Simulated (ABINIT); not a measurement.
The system is Ge2W.

```
W Ge
1.0
    -1.66000    1.66000    4.09600
     1.66000   -1.66000    4.09600
     1.66000    1.66000   -4.09600
W Ge
1 2
Cartesian
  0.0000 0.0000 0.0000
  0.0000 0.0000 5.4616
  0.0000 0.0000 2.7304
```

- Program: ABINIT 10.8.3 (patched build)
- Task: relaxation of cell and atoms
- Functional: r2SCAN
- Potentials or basis: JTH PAW PBE v2.0
- Cutoff: 707 eV
- k mesh: 6 × 6 × 6
- Occupations: fermi-dirac, width 0.05 eV
- Spin: no spin polarisation

At the start: pressure 0.4 GPa; volume 15.05 Å³/atom.

Problem. How do energy, volume and symmetry change on relaxing?

Solution. Over 6 steps the energy falls by 8.8 meV/atom and the volume is 15.13 Å³/atom (+0.6 %); space group I4/mmm (No. 139, to 0.05 Å).

The path:
| step | energy change (eV) | largest force (eV/Å) | pressure (GPa) | volume (Å³) |
| --- | --- | --- | --- | --- |
| 1 | 0.0000 | 0.7102 | 0.41 | 45.15 |
| 2 | -0.0223 | 0.2734 | 1.16 | 45.20 |
| 3 | -0.0259 | 0.0043 | 0.72 | 45.22 |
| 4 | -0.0261 | 0.0019 | 0.61 | 45.25 |
| 5 | -0.0264 | 0.0013 | 0.00 | 45.40 |
| 6 | -0.0264 | 0.0001 | 0.00 | 45.40 |

Final structure:
```
CELL_PARAMETERS angstrom
-1.66418 1.66418 4.09790
1.66418 -1.66418 4.09790
1.66418 1.66418 -4.09790
ATOMIC_POSITIONS crystal
W 0.00000 0.00000 0.00000
Ge 0.66233 0.66233 0.00000
Ge 0.33767 0.33767 0.00000
```

Caveat: the k mesh is coarse (spacing up to 0.45 Å⁻¹), so the values aren't converged; the PAW data sets were made with another functional, which shifts forces and pressure a little.

Time and hardware: the r2SCAN cell relaxation behind this (3 atoms in its input) took 8.7 min of wall time on 4 MPI ranks of Arm Neoverse V2. Command: `mpirun --bind-to none -np 4 abinit run.abi > log 2>&1`. The host was shared, so the time is rough.
